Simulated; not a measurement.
# ZrIr: stress in a strained cell

Aim: deform ZrIr (equal xy, yz and zx engineering shear strains of -1 %) and compute stress, forces and field gradients with LAPW, PAW and all-electron datasets made for the crystal.

Method: DFT PBEsol, scalar-relativistic.

## (1) The starting structure

It takes space group Pm-3m (No. 221, cubic). Conventional cell: a = 3.318 Å, b = 3.318 Å, c = 3.318 Å, α = 90.00°, β = 90.00°, γ = 90.00°. Zr (site symmetry m-3m) is surrounded by 8 Ir at 2.87 Å. Ir (site symmetry m-3m) has 8 Zr at 2.87 Å as nearest neighbours.

Coordinates:

```cif
data_structure
_symmetry_space_group_name_H-M 'Pm-3m'
_symmetry_Int_Tables_number 221
_cell_length_a 3.3180
_cell_length_b 3.3180
_cell_length_c 3.3180
_cell_angle_alpha 90.000
_cell_angle_beta 90.000
_cell_angle_gamma 90.000
_cell_volume 36.53
loop_
_atom_site_label
_atom_site_type_symbol
_atom_site_symmetry_multiplicity
_atom_site_Wyckoff_symbol
_atom_site_fract_x
_atom_site_fract_y
_atom_site_fract_z
_atom_site_occupancy
Zr1 Zr 1 b 0.50000 0.50000 0.50000 1
Ir1 Ir 1 a 0.00000 0.00000 0.00000 1
```

The file gives the conventional cell by its symmetry; the runs use the cell typed in the input.

Atoms are numbered in the order of the input: Zr1, Ir2.

## (2) The deformed structure

Space group Pm-3m before, R-3m after.

## (3) Full-potential LAPW

Contents of input.yaml:

```yaml
crystal:
  lattice:
    - [3.318, -0.01659, -0.01659]
    - [-0.01659, 3.318, -0.01659]
    - [-0.01659, -0.01659, 3.318]
  atoms:
    - { symbol: Zr, position: [0.5, 0.5, 0.5] }
    - { symbol: Ir, position: [0.0, 0.0, 0.0] }
kpoints:
  mp_grid: { grid: [10, 10, 10] }
  band_path:
    path:
      - [0.0, 0.0, 0.0]
      - [0.5, 0.0, 0.0]
      - [0.5, -0.5, 0.5]
      - [0.4901240068, -0.5098759932, 0.4901240068]
      - [0.4901240068, 0.4901240068, 0.4901240068]
      - [0.0, 0.0, 0.0]
      - [0.5, -0.5, 0.0]
    npoints: 5
scf:
  occupations: { method: fermi_dirac, width: 0.05 }
hamiltonian:
  xc: pbesol
  pseudopotentials: { kind: all_electron, lapw: { basis_error: 0.00025 } }
output:
  forces: true
  stress: true
  eigenvalues: true
```

Launch:

```
$ dft run input.yaml --threads 1 --pin off --max-ram 3072MiB --backend cpu --events-out ev --progress --plain --runs-dir out
```

The program printed (excerpt; [...] marks lines left out):

```text
LAPW: plane waves up to 8.370 Å⁻¹, error target 2.5e-4 eV per atom; small_component_spin mean_spin; Zr in spheres of 1.368 Å, 30 of its electrons in bands, Dirac shells []; Ir in spheres of 1.476 Å, 41 of its electrons in bands, Dirac shells []
[...]
Pseudopotentials: kind: all_electron
Pseudopotential: Zr, LAPW, valence charge 30, Koelling and Harmon's equation, gaussian nucleus
Pseudopotential: Ir, LAPW, valence charge 41, Koelling and Harmon's equation, gaussian nucleus
Functional definition: PBEsol
[...]
Crystal: 2 atoms, lattice volume = 36.526 Å³
Basis set: ecut = 266.8904357985651 eV, 365 PW (Γ), exchange–correlation at level 2
Bands: 43, of which v1, the nominal top of the filled ones, is band 36 counted from 1 (35 counted from 0)
Symmetry: 12 space group operations
Space group: R-3m (ITA 166), of the structure as read, at distance tolerance 3.3e-5 Å
k-points: 116 of 1000
[...]
SCF iter   1: F=—  HF=-582763.503245 eV  |F-HF|=—  |Δ(HF+E_count)|=         —  Δρ=3.66e-2  dr2=9.86e-1  ethr=1.39e-3  ⟨swp⟩=2.0  Hψ=30260  notcnv=0
[...]
the basis was enlarged: its passes take 559.7 KiB over the memory plan, 1 of 1 planned eigensolver slots
[...]
SCF iter  10: F=-582763.142465 eV  HF=-582763.142465 eV  |F-HF|=7.75e-8  |Δ(HF+E_count)|=   8.96e-9  Δρ=1.02e-5  dr2=6.87e-8  ethr=7.53e-10  ⟨swp⟩=2.0  Hψ=14858  notcnv=0
[...]
NSCF: frozen V_eff on 31 k-points
SCF converged after 10 iterations
Free energy (F): -582763.142465 eV
[...]
E sigma→0 (E₀):  -582763.133648 eV
Entropy (-TS):   -0.017633 eV (-8.817 meV/atom)
Fermi energy:    22.466796 eV
[...]
--- Forces (eV/Å), atoms counted from 1 ---
  atom   1  Zr     0.00000000     0.00000000    -0.00000000
  atom   2  Ir    -0.00000000    -0.00000000     0.00000000
[...]
--- Stress (GPa, compression-positive) ---
       -8.555136       0.521779       0.521779
        0.521779      -8.555136       0.521779
        0.521779       0.521779      -8.555136
  P = ⅓ Tr σ = -8.5551 GPa (-85.551 kbar)
--- Band table (eV; the first three rows and the last of 116) ---
[...]
```

Run time: 57 s. Hardware: 1 thread of Intel Xeon Platinum 8375C at 2.90GHz (Ice Lake), shared host; peak memory 0.68 GiB.

Result: pressure -8.56 GPa; no gap.

## (4) PAW on the default files

Contents of input.yaml:

```yaml
crystal:
  lattice:
    - [3.318, -0.01659, -0.01659]
    - [-0.01659, 3.318, -0.01659]
    - [-0.01659, -0.01659, 3.318]
  atoms:
    - { symbol: Zr, position: [0.5, 0.5, 0.5] }
    - { symbol: Ir, position: [0.0, 0.0, 0.0] }
kpoints:
  mp_grid: { grid: [10, 10, 10] }
scf:
  occupations: { method: fermi_dirac, width: 0.05 }
hamiltonian:
  xc: pbesol
  pseudopotentials: { kind: paw }
output:
  forces: true
  stress: true
  eigenvalues: true
  efg: { contact_densities: true }
```

Launch:

```
$ dft run input.yaml --threads 1 --pin off --max-ram 3072MiB --backend cpu --events-out ev --progress --plain --runs-dir out
```

The program printed (excerpt; [...] marks lines left out):

```text
Zr, Ir: output.efg is read without spin–orbit coupling, which moves field gradients at and beside such atoms by some per cent and up to a factor of two; PAW files take it under magnetization.noncollinear and magnetization.spin_orbit
[...]
Pseudopotentials: kind: paw
Pseudopotential: Zr, paw, valence charge 12, recommended cutoff 420 eV (normal)
Pseudopotential: Ir, paw, valence charge 17, recommended cutoff 420 eV (normal)
[... 1 set-up line as earlier in the session ...]
[...]
Crystal: 2 atoms, lattice volume = 36.526 Å³
Basis set: ecut = 420 eV, 739 PW (Γ), exchange–correlation on 48×48×48 points (8 copies of the dense FFT grid, shifted against one another)
Bands: 19, of which v1, the nominal top of the filled ones, is band 15 counted from 1 (14 counted from 0)
[... 2 set-up lines as earlier in the session ...]
k-points: 116 of 1000
[...]
  atom   1  Zr     0.00000000    -0.00000000    -0.00000000
  atom   2  Ir     0.00000000    -0.00000000     0.00000000
[...]
--- Stress (GPa, compression-positive) ---
       -8.555031       0.522257       0.522257
        0.522257      -8.555031       0.522257
        0.522257       0.522257      -8.555031
  P = ⅓ Tr σ = -8.5550 GPa (-85.550 kbar)
--- PAW observables at the nuclei: V_zz in 10²¹ V/m², potentials from the cell's mean, atoms counted from 1 ---
  atom   1  Zr V_zz =    -0.255320   η = 0.0000   by run symmetry: allowed
            electrostatic potential = -5934.445329 V   contact ρ = 489724.439834 e/Å³
  atom   2  Ir V_zz =    +1.428036   η = 0.0000   by run symmetry: allowed
            electrostatic potential = -15789.366689 V   contact ρ = 11152227.037525 e/Å³
--- Band table (eV; the first three rows and the last of 116) ---
  k-point 0: bands = ["-73.2620", "-30.3438", "-30.1157", "-30.1017", "-30.1017", "-8.2263", "-8.2169", "-8.2169", "10.7516", "13.6003", "13.6003", "16.4475", "16.6030", "16.6030", "20.2281", "20.2281", "23.0960", "23.0960", "23.2724"]
[...]
```

Wall time 5.6 s (1 thread of Intel Xeon Platinum 8375C at 2.90GHz (Ice Lake), shared host); peak memory 0.48 GiB.

Read from it: pressure -8.56 GPa; no gap; Vzz Zr1 -0.26 (η = 0.00), Ir2 1.43 (η = 0.00) (10²¹ V/m²).

## (5) All-electron PAW on datasets made for the crystal

Edit input.yaml of step 4 so:

```diff
@@ -14,3 +14,3 @@
   xc: pbesol
-  pseudopotentials: { kind: paw }
+  pseudopotentials: { kind: all_electron, datasets: crystal }
 output:
```

Launch:

```
$ dft run input.yaml --threads 1 --pin off --max-ram 3072MiB --backend cpu --events-out ev --progress --plain --runs-dir out
```

The program printed (excerpt; [...] marks lines left out):

```text
[...]
band count auto-derived: 21 (N_el = 29.0; filled up to band 15; 19 by the electrons, moments and atoms)
Zr, Ir: output.efg is read without spin–orbit coupling, which moves field gradients at and beside such atoms by some per cent and up to a factor of two; PAW files take it under magnetization.noncollinear and magnetization.spin_orbit
[...]
[... 1 set-up line as earlier in the session ...]
Pseudopotential: Zr, paw, valence charge 12, recommended cutoff 260 eV (normal), Koelling and Harmon's equation, gaussian nucleus
Pseudopotential: Ir, paw, valence charge 17, recommended cutoff 260 eV (normal), Koelling and Harmon's equation, gaussian nucleus
[... 1 set-up line as earlier in the session ...]
[...]
Crystal: 2 atoms, lattice volume = 36.526 Å³
Basis set: ecut = 260 eV, 353 PW (Γ), exchange–correlation on 36×36×36 points (8 copies of the dense FFT grid, shifted against one another)
[...]
  atom   1  Zr     0.00000000    -0.00000000    -0.00000000
  atom   2  Ir     0.00000000    -0.00000000    -0.00000000
[...]
--- Stress (GPa, compression-positive) ---
       -8.551774       0.521847       0.521847
        0.521847      -8.551774       0.521847
        0.521847       0.521847      -8.551774
  P = ⅓ Tr σ = -8.5518 GPa (-85.518 kbar)
--- PAW observables at the nuclei: V_zz in 10²¹ V/m², potentials from the cell's mean, atoms counted from 1 ---
  atom   1  Zr V_zz =    -0.263183   η = 0.0000   by run symmetry: allowed
            electrostatic potential = -5932.567490 V   contact ρ = 489786.780094 e/Å³
  atom   2  Ir V_zz =    +1.431822   η = 0.0000   by run symmetry: allowed
            electrostatic potential = -15786.443196 V   contact ρ = 11145861.828462 e/Å³
--- Band table (eV; the first three rows and the last of 116) ---
  k-point 0: bands = ["-69.7474", "-26.8213", "-26.5967", "-26.5833", "-26.5833", "-4.7047", "-4.6953", "-4.6953", "14.2737", "17.1213", "17.1213", "19.9678", "20.1230", "20.1230", "23.7490", "23.7490", "26.6177", "26.6177", "26.7940"]
[...]
```

It took 16 s on 1 thread of Intel Xeon Platinum 8375C at 2.90GHz (Ice Lake), shared host; peak memory 0.59 GiB.

Result: pressure -8.55 GPa; no gap; Vzz Zr1 -0.26 (η = 0.00), Ir2 1.43 (η = 0.00) (10²¹ V/m²).

## (6) Side by side

Stress (GPa, compression positive):

| method | xx | yy | zz | yz | xz | xy |
| --- | --- | --- | --- | --- | --- | --- |
| LAPW | -8.56 | -8.56 | -8.56 | 0.52 | 0.52 | 0.52 |
| PAW | -8.56 | -8.56 | -8.56 | 0.52 | 0.52 | 0.52 |
| crystal datasets | -8.55 | -8.55 | -8.55 | 0.52 | 0.52 | 0.52 |

```
          method  pressure (GPa)  Vzz Zr1 (10²¹ V/m²)  Vzz Ir2 (10²¹ V/m²)  SCF cycles, all passes
            LAPW           -8.56                    –                    –                      10
             PAW           -8.56                -0.26                 1.43                       6
crystal datasets           -8.55                -0.26                 1.43                       8
```

## (7) Results

| quantity | value |
| --- | --- |
| pressure | LAPW -8.56, PAW -8.56, crystal datasets -8.55 GPa |
| largest shear or deviatoric stress (LAPW) | 0.52 GPa |

The largest part of the stress beyond the pressure is 0.52 GPa in size; the atoms are carried along and not relaxed. No run of the undeformed cell stands beside it, so the pressure holds what the given cell had before the change. PAW: stress within 0.01 GPa of LAPW. Crystal datasets: stress within 0.01 GPa of LAPW. Spin-orbit coupling is left out, though the cell holds Ir; in elements this heavy it can shift bands and gaps by tenths of an eV.
